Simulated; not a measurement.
**GeAs+ (quintet): correlated methods under varied settings**

Aim: run GeAs+ (quintet) at one geometry under a spread of methods and options, and see what each costs and gives.

Computed with an electronic-structure code, Gaussian basis. Level: the settings change from run to run.

15 further runs of the same task are left out: 4 that didn't finish, 11 set aside as unsound or not needed. Runs told in other sessions of the task aren't counted.

### Step 1. The system

The geometry is a PBE0/def2-TZVP stationary point (not a proven minimum) of the parent state, kept for this charge and spin. No spin-orbit coupling is included. The filled d shell of Ge, As may be among the frozen orbitals whatever the setting's name suggests.

2 atoms, charge 1, spin multiplicity 5.

Atoms are counted from 1 here; the program's logs count them from 0.

Bond lengths: Ge1–As2 2.531 Å.

### Step 2. HF (ROHF)/def2-SVP

Input file in.yaml:

```yaml
crystal:
  periodic: [false, false, false]
  atoms:
    - {symbol: Ge, position_ang: [0.000000, 0.000000, 0.000000]}
    - {symbol: As, position_ang: [0.000000, 0.000000, 2.531100]}
basis:
  gaussian: {orbitals: def2-SVP}
total_charge: 1
magnetization: {spin_polarized: false, initial_magnetization: 4}
hamiltonian: {xc: hf}
output: {forces: true, orbitals: {seedname: orbitals}}
```

Started as:

```
$ dft run in.yaml --threads 1 --pin off --events-out ev --progress --plain --max-ram 2393MiB
```

Output:

```text
Functional definition: HF
  name "HF"
  cite "Fock, Z. Phys. 61, 126 (1930) doi:10.1007/BF01340294"
  parent pbe
  exchange = exact_x
  correlation = 0
629 factors; integrals over basis functions are off by at most 7.9e-4 eV
mean field evaluation 1: about -117245.5126 eV, gradient 7.1e0 eV
mean field evaluation 2: about -117245.5195 eV, gradient 7.1e0 eV
mean field evaluation 4: about -117245.8983 eV, gradient 9.3e-1 eV
mean field evaluation 8: about -117245.9105 eV, gradient 1.0e-1 eV
mean field evaluation 16: about -117245.7641 eV, gradient 4.1e0 eV
mean field -117245.91114017 eV, -4308.7077622682 hartree, gradient 1.5e-5 eV, S^2 6.000000; 0 other end points of the search recorded, 0 dependent functions left out
the calculation of the forces begins
reference -117245.91114017 eV, -4308.7077622682 hartree; 34, 30 occupied and 30, 34 virtual orbitals, 629 factors
Total energy: -117245.91114017 eV, -4308.7077622682 hartree
Atom 0 at     0.000000     0.000000     0.000000 Å, force    -0.000000     0.000000    -1.531410 eV/Å
Atom 1 at     0.000000     0.000000     2.531100 Å, force     0.000000    -0.000000     1.531410 eV/Å
Dipole moment:    -0.000000     0.000000    -0.229424 e Å
```

Run time: 1.6 s. Hardware: 1 thread of Arm Neoverse V1, shared host.

### Step 3. CCSD/cc-pVTZ-DK

Input file in.yaml:

```yaml
crystal:
  periodic: [false, false, false]
  atoms:
    - {symbol: Ge, position_ang: [0.000000, 0.000000, 0.000000]}
    - {symbol: As, position_ang: [0.000000, 0.000000, 2.531100]}
basis:
  gaussian: {orbitals: cc-pVTZ-DK}
total_charge: 1
magnetization: {spin_polarized: false, initial_magnetization: 4}
hamiltonian: {xc: {name: PBE}}
correlation: {method: ccsd, electrons: outside_noble_gas}
scf: {lower_state_search: off}
```

Same command.

Output (excerpt; [...] marks lines left out):

```text
Functional definition: PBE
  name "PBE"
  cite "Perdew, Burke & Ernzerhof, Phys. Rev. Lett. 77, 3865 (1996) doi:10.1103/PhysRevLett.77.3865"
  parent pbe
[...]
574 factors; integrals over basis functions are off by at most 7.9e-4 eV
[...]
mean field -118604.04764371 eV, -4358.6183581956 hartree, gradient 2.9e-6 eV, S^2 6.000000; 0 other end points of the search recorded, 0 dependent functions left out
28 core orbitals not correlated: weight in the atoms' cores, before any rotation towards them, 0.999 or more for the frozen orbitals, at most 0.000 for the correlated occupied ones
reference -118527.25694881 eV, -4355.7963522086 hartree; 6, 2 occupied and 52, 56 virtual orbitals, 574 factors
second order -3.58257665 eV of doubles, -0.30006034 eV of singles
cycle   1  -4.31493508 eV  change   -4.3e-1 eV  update   5.8e-2
[...]
cycle  11  -4.48962291 eV  change   -1.7e-6 eV  update   3.4e-6
Total energy: -118531.74657173 eV, -4355.9613428074 hartree
Relativity: scalar
Checks for a lower state left out: stability, starts, cluster_reference, orbital_swaps, neighbouring_geometries, increment
```

Run time: 3.9 s. Hardware: 1 thread of Arm Neoverse V1, shared host.

From the report: correlation -4.4896 eV; T1 0.033; largest double amplitude 0.07. The orbitals are Kohn-Sham ones, so correlation energy and T1 don't compare with those on Hartree-Fock orbitals.

### Step 4. BCCD on ROHF/6-31G*

Input file in.yaml:

```yaml
crystal:
  periodic: [false, false, false]
  atoms:
    - {symbol: Ge, position_ang: [0.000000, 0.000000, 0.000000]}
    - {symbol: As, position_ang: [0.000000, 0.000000, 2.531100]}
basis:
  gaussian: {orbitals: "6-31G*"}
total_charge: 1
magnetization: {spin_polarized: false, initial_magnetization: 4}
correlation: {method: bccd, electrons: outside_noble_gas}
```

Same command.

Output (excerpt; [...] marks lines left out):

```text
Functional definition: HF
  name "HF"
  cite "Fock, Z. Phys. 61, 126 (1930) doi:10.1007/BF01340294"
  parent pbe
[...]
641 factors; integrals over basis functions are off by at most 1.2e-3 eV
[...]
mean field -117245.05025511 eV, -4308.6761253261 hartree, gradient 2.5e-6 eV, S^2 6.000000; 5 other end points of the search recorded, 0 dependent functions left out
[...]
determinant -117245.05025511 eV, -4308.6761253261 hartree, with singles and doubles -117248.64368089 eV, -4308.8081812876 hartree
determinant -117242.10545159 eV, -4308.5679057928 hartree, with singles and doubles -117245.78910968 eV, -4308.7032777304 hartree
determinant -117241.58403868 eV, -4308.5487442214 hartree, with singles and doubles -117245.34022816 eV, -4308.6867816388 hartree
28 core orbitals not correlated: weight in the atoms' cores, before any rotation towards them, 1.000 or more for the frozen orbitals, at most 0.000 for the correlated occupied ones
reference -117245.05025511 eV, -4308.6761253261 hartree; 6, 2 occupied and 36, 40 virtual orbitals, 641 factors
second order -2.75431616 eV of doubles, -0.07861886 eV of singles
cycle   1  -3.58629453 eV  change   -3.9e-2 eV  update   9.5e-3
[...]
cycle   9  -3.58417010 eV  change    9.0e-7 eV  update   8.6e-6
Total energy: -117248.63442521 eV, -4308.8078411478 hartree
```

Wall time 8 s (1 thread of Arm Neoverse V1, shared host).

From the report: correlation -3.5842 eV; largest double amplitude 0.08.

### Step 5. BCCD(T) on UHF/cc-pVDZ

Input file in.yaml:

```yaml
crystal:
  periodic: [false, false, false]
  atoms:
    - {symbol: Ge, position_ang: [0.000000, 0.000000, 0.000000]}
    - {symbol: As, position_ang: [0.000000, 0.000000, 2.531100]}
basis:
  gaussian: {orbitals: cc-pVDZ}
total_charge: 1
magnetization: {spin_polarized: true, initial_magnetization: 4}
correlation: {method: bccd_t, electrons: outside_noble_gas}
```

The command is unchanged.

Output (excerpt; [...] marks lines left out):

```text
Functional definition: HF
  name "HF"
  cite "Fock, Z. Phys. 61, 126 (1930) doi:10.1007/BF01340294"
  parent pbe
[...]
658 factors; integrals over basis functions are off by at most 1.0e-3 eV
[...]
mean field -117259.22587639 eV, -4309.1970697994 hartree, gradient 1.0e-6 eV, S^2 6.019505; 5 other end points of the search recorded, 0 dependent functions left out
determinant -117259.22587639 eV, -4309.1970697994 hartree, with singles and doubles -117262.67129875 eV, -4309.3236867356 hartree
determinant -117256.23555437 eV, -4309.0871774921 hartree, with singles and doubles -117259.84354701 eV, -4309.2197687760 hartree
determinant -117256.08273175 eV, -4309.0815613645 hartree, with singles and doubles -117259.32347809 eV, -4309.2006565956 hartree
28 core orbitals not correlated: weight in the atoms' cores, before any rotation towards them, 1.000 or more for the frozen orbitals, at most 0.000 for the correlated occupied ones
reference -117259.22587639 eV, -4309.1970697994 hartree; 6, 2 occupied and 20, 24 virtual orbitals, 658 factors
second order -2.66403492 eV of doubles, -0.00000000 eV of singles
cycle   1  -3.44198619 eV  change    3.4e-3 eV  update   5.1e-3
[...]
cycle   8  -3.43969774 eV  change   -3.8e-8 eV  update   8.9e-6
perturbative correction -0.09484765 eV, -0.0034855869 hartree
Total energy: -117262.76042178 eV, -4309.3269619466 hartree
```

Wall time 7 s (1 thread of Arm Neoverse V1, shared host).

From the report: ⟨S²⟩ of the determinant 6.020 (pure quintet: 6.00); correlation -3.5345 eV; largest double amplitude 0.08.

### Step 6. BCCD(T) on ROHF/STO-3G

Input file in.yaml:

```yaml
crystal:
  periodic: [false, false, false]
  atoms:
    - {symbol: Ge, position_ang: [0.000000, 0.000000, 0.000000]}
    - {symbol: As, position_ang: [0.000000, 0.000000, 2.531100]}
basis:
  gaussian: {orbitals: STO-3G}
total_charge: 1
magnetization: {spin_polarized: false, initial_magnetization: 4}
hamiltonian: {pseudopotentials: {relativity: none}}
correlation: {method: bccd_t, electrons: outside_noble_gas, diis_vectors: 4}
scf: {lower_state_search: off}
output: {forces: true}
```

Same command.

Output (excerpt; [...] marks lines left out):

```text
Functional definition: HF
  name "HF"
  cite "Fock, Z. Phys. 61, 126 (1930) doi:10.1007/BF01340294"
  parent pbe
[...]
344 factors; integrals over basis functions are off by at most 9.4e-6 eV
[...]
mean field -115942.02375937 eV, -4260.7907848305 hartree, gradient 7.0e-7 eV, S^2 6.000000; 0 other end points of the search recorded, 0 dependent functions left out
28 core orbitals not correlated, not the lowest: weight in the atoms' cores, before any rotation towards them, 0.987 or more for the frozen orbitals, at most 0.020 for the correlated occupied ones
reference -115942.02375937 eV, -4260.7907848305 hartree; 6, 2 occupied and 2, 6 virtual orbitals, 344 factors
second order -0.56055644 eV of doubles, -0.03475983 eV of singles
cycle   1  -0.81823455 eV  change   -2.2e-1 eV  update   5.9e-2
[...]
cycle  13  -0.98919006 eV  change   -1.0e-6 eV  update   7.2e-7
perturbative correction -0.01281832 eV, -0.0004710646 hartree
[...]
Total energy: -115943.02576775 eV, -4260.8276079592 hartree
Atom 0 at     0.000000     0.000000     0.000000 Å, force    -0.000000     0.000000    -0.361162 eV/Å
Atom 1 at     0.000000     0.000000     2.531100 Å, force     0.000000     0.000000     0.361162 eV/Å
Dipole moment:     0.000000    -0.000000    -0.216835 e Å
Checks for a lower state left out: starts, cluster_reference, orbital_swaps, neighbouring_geometries, increment
```

Run time: 0.84 s. Hardware: 1 thread of Arm Neoverse V1, shared host.

From the report: correlation -1.0020 eV; largest double amplitude 0.12.

### Step 7. MP2 on UHF/6-31G*

Input file in.yaml:

```yaml
crystal:
  periodic: [false, false, false]
  atoms:
    - {symbol: Ge, position_ang: [0.000000, 0.000000, 0.000000]}
    - {symbol: As, position_ang: [0.000000, 0.000000, 2.531100]}
basis:
  gaussian: {orbitals: "6-31G*"}
total_charge: 1
magnetization: {spin_polarized: true, initial_magnetization: 4}
hamiltonian: {pseudopotentials: {relativity: none}}
correlation: {method: mp2, electrons: outside_noble_gas}
```

The command is unchanged.

Output (excerpt; [...] marks lines left out):

```text
Functional definition: HF
  name "HF"
  cite "Fock, Z. Phys. 61, 126 (1930) doi:10.1007/BF01340294"
  parent pbe
[...]
641 factors; integrals over basis functions are off by at most 1.2e-3 eV
[...]
mean field -117245.21531609 eV, -4308.6821912050 hartree, gradient 3.1e-6 eV, S^2 6.019752; 3 other end points of the search recorded, 0 dependent functions left out
28 core orbitals not correlated: weight in the atoms' cores, before any rotation towards them, 1.000 or more for the frozen orbitals, at most 0.000 for the correlated occupied ones
reference -117245.21531609 eV, -4308.6821912050 hartree; 6, 2 occupied and 36, 40 virtual orbitals, 641 factors
second order -2.67814644 eV of doubles, -0.00000000 eV of singles
Total energy: -117247.89346253 eV, -4308.7806112715 hartree
```

Run time: 3.7 s. Hardware: 1 thread of Arm Neoverse V1, shared host.

From the report: ⟨S²⟩ of the determinant 6.020 (pure quintet: 6.00).

### Step 8. BCCD/6-31G

Input file in.yaml:

```yaml
crystal:
  periodic: [false, false, false]
  atoms:
    - {symbol: Ge, position_ang: [0.000000, 0.000000, 0.000000]}
    - {symbol: As, position_ang: [0.000000, 0.000000, 2.531100]}
basis:
  gaussian: {orbitals: 6-31G}
total_charge: 1
magnetization: {spin_polarized: false, initial_magnetization: 4}
hamiltonian: {xc: {name: PBE0}}
correlation: {method: bccd, electrons: valence}
scf: {lower_state_search: off}
```

Launched as before.

Output (excerpt; [...] marks lines left out):

```text
Functional definition: PBE0
  name "PBE0"
  cite "Adamo & Barone, J. Chem. Phys. 110, 6158 (1999) doi:10.1063/1.478522"
  cite "Perdew, Burke & Ernzerhof, Phys. Rev. Lett. 77, 3865 (1996) doi:10.1103/PhysRevLett.77.3865"
  parent pbe
[...]
504 factors; integrals over basis functions are off by at most 5.4e-4 eV
[...]
mean field -117314.93079706 eV, -4311.2441878758 hartree, gradient 3.8e-6 eV, S^2 6.000000; 0 other end points of the search recorded, 0 dependent functions left out
18 core orbitals not correlated: weight in the atoms' cores, before any rotation towards them, 1.000 or more for the frozen orbitals, at most 0.000 for the correlated occupied ones
reference -117242.04144843 eV, -4308.5655537199 hartree; 16, 12 occupied and 24, 28 virtual orbitals, 504 factors
second order -9.59294100 eV of doubles, -0.21320562 eV of singles
cycle   1  -9.18067511 eV  change    6.2e-1 eV  update   6.2e-2
[...]
cycle  10  -9.45378889 eV  change    1.5e-5 eV  update   1.5e-5
Total energy: -117251.49523732 eV, -4308.9129740537 hartree
Checks for a lower state left out: stability, starts, cluster_reference, orbital_swaps, neighbouring_geometries, increment
```

It took 2.8 s on 1 thread of Arm Neoverse V1, shared host.

From the report: correlation -9.4538 eV; largest double amplitude 0.09.

### Step 9. HF (UHF)/aug-cc-pVDZ

Input file in.yaml:

```yaml
crystal:
  periodic: [false, false, false]
  atoms:
    - {symbol: Ge, position_ang: [0.000000, 0.000000, 0.000000]}
    - {symbol: As, position_ang: [0.000000, 0.000000, 2.531100]}
basis:
  gaussian: {orbitals: aug-cc-pVDZ}
total_charge: 1
magnetization: {spin_polarized: true, initial_magnetization: 4}
hamiltonian: {xc: hf, pseudopotentials: {relativity: none}}
scf: {lower_state_search: light}
output: {forces: true, orbitals: {seedname: orbitals}}
```

The command is unchanged.

Output:

```text
Functional definition: HF
  name "HF"
  cite "Fock, Z. Phys. 61, 126 (1930) doi:10.1007/BF01340294"
  parent pbe
  exchange = exact_x
  correlation = 0
839 factors; integrals over basis functions are off by at most 6.7e-4 eV
mean field evaluation 1: about -117258.7818 eV, gradient 6.5e0 eV
mean field evaluation 2: about -117258.7819 eV, gradient 6.5e0 eV
mean field evaluation 4: about -117259.2821 eV, gradient 9.3e-1 eV
mean field evaluation 8: about -117259.3082 eV, gradient 2.5e-3 eV
mean field evaluation 16: about -117252.1555 eV, gradient 7.7e0 eV
mean field -117259.30816197 eV, -4309.2000937388 hartree, gradient 2.2e-5 eV, S^2 6.020274; 0 other end points of the search recorded, 0 dependent functions left out
the calculation of the forces begins
reference -117259.30816197 eV, -4309.2000937388 hartree; 34, 30 occupied and 38, 42 virtual orbitals, 839 factors
Total energy: -117259.30816197 eV, -4309.2000937388 hartree
Atom 0 at     0.000000     0.000000     0.000000 Å, force    -0.000000     0.000000    -1.487428 eV/Å
Atom 1 at     0.000000     0.000000     2.531100 Å, force     0.000000    -0.000000     1.487428 eV/Å
Dipole moment:    -0.000000     0.000000    -0.232598 e Å
```

Run time: 4.7 s. Hardware: 1 thread of Arm Neoverse V1, shared host.

From the report: ⟨S²⟩ of the determinant 6.020 (pure quintet: 6.00).

### Step 10. CCSD(T) on ROHF/cc-pVTZ

Input file in.yaml:

```yaml
crystal:
  periodic: [false, false, false]
  atoms:
    - {symbol: Ge, position_ang: [0.000000, 0.000000, 0.000000]}
    - {symbol: As, position_ang: [0.000000, 0.000000, 2.531100]}
basis:
  gaussian: {orbitals: cc-pVTZ, point_charges: [{charge: 1.00, position_ang: [3.985, -0.179, 0.330]}]}
total_charge: 1
magnetization: {spin_polarized: false, initial_magnetization: 4}
hamiltonian: {pseudopotentials: {relativity: scalar}}
correlation: {method: ccsd_t, electrons: outside_noble_gas}
```

Launched as before.

Output (excerpt; [...] marks lines left out):

```text
Functional definition: HF
  name "HF"
  cite "Fock, Z. Phys. 61, 126 (1930) doi:10.1007/BF01340294"
  parent pbe
[...]
579 factors; integrals over basis functions are off by at most 8.0e-4 eV
[...]
mean field -118254.81229310 eV, -4345.7841957808 hartree, gradient 2.9e-6 eV, S^2 6.000000; 7 other end points of the search recorded, 0 dependent functions left out
[...]
determinant -118254.81229310 eV, -4345.7841957808 hartree, with singles and doubles -118259.05546231 eV, -4345.9401293729 hartree
determinant -118254.50384955 eV, -4345.7728606895 hartree, with singles and doubles -118258.77151307 eV, -4345.9296944309 hartree
determinant -118251.58357573 eV, -4345.6655426059 hartree, with singles and doubles -118255.95226495 eV, -4345.8260889735 hartree
determinant -118251.43588881 eV, -4345.6601152116 hartree, with singles and doubles -118255.76801655 eV, -4345.8193179696 hartree
determinant -118254.81229310 eV, -4345.7841957808 hartree, with singles and doubles -118259.01544120 eV, -4345.9386586244 hartree
determinant -118254.50384955 eV, -4345.7728606895 hartree, with singles and doubles -118258.73058968 eV, -4345.9281905242 hartree
[...]
28 core orbitals not correlated: weight in the atoms' cores, before any rotation towards them, 1.000 or more for the frozen orbitals, at most 0.000 for the correlated occupied ones
reference -118254.81229310 eV, -4345.7841957808 hartree; 6, 2 occupied and 52, 56 virtual orbitals, 579 factors
second order -3.43829160 eV of doubles, -0.07703055 eV of singles
cycle   1  -4.20314809 eV  change    3.2e-9 eV  update   2.4e-6
perturbative correction -0.17273838 eV, -0.0063480183 hartree
Total energy: -118259.18817958 eV, -4345.9450066427 hartree
Relativity: scalar
```

It took 23 s on 1 thread of Arm Neoverse V1, shared host.

From the report: correlation -4.3759 eV; T1 0.025; largest double amplitude 0.07.

### Step 11. All runs side by side

| level | correlated | functions | energy (eV) | time |
| --- | --- | --- | --- | --- |
| HF (ROHF)/def2-SVP |  | 64 | -117245.9111 | 1.6 s |
| CCSD/cc-pVTZ-DK (on PBE orbitals) | outside noble gas | 86 | -118531.7466 | 3.9 s |
| BCCD on ROHF/6-31G* | outside noble gas | 70 | -117248.6344 | 8 s |
| BCCD(T) on UHF/cc-pVDZ | outside noble gas | 54 | -117262.7604 | 7 s |
| BCCD(T) on ROHF/STO-3G | outside noble gas | 36 | -115943.0258 | 0.84 s |
| MP2 on UHF/6-31G* | outside noble gas | 70 | -117247.8935 | 3.7 s |
| BCCD/6-31G (on PBE0 orbitals) | valence | 58 | -117251.4952 | 2.8 s |
| HF (UHF)/aug-cc-pVDZ |  | 72 | -117259.3082 | 4.7 s |
| CCSD(T) on ROHF/cc-pVTZ (beside a point charge, relativity set) | outside noble gas | 86 | -118259.1882 | 23 s |

### Step 12. Results

```
quantity                                                                  value
    runs                                                                      9
quickest                                         BCCD(T) on ROHF/STO-3G, 0.84 s
 slowest  CCSD(T) on ROHF/cc-pVTZ (beside a point charge, relativity set), 23 s
```

Total energies in different bases, with other cores or another treatment of relativity can't be set against each other. «valence» and «outside noble gas» are the program's key words; the logs give how many orbitals each freezes, and for Ga to Kr the 3d shell needn't follow the word's plain sense. CCSD(T) on ROHF/cc-pVTZ (beside a point charge, relativity set) took 27 times as long as BCCD(T) on ROHF/STO-3G; the jobs differ in more than the method.
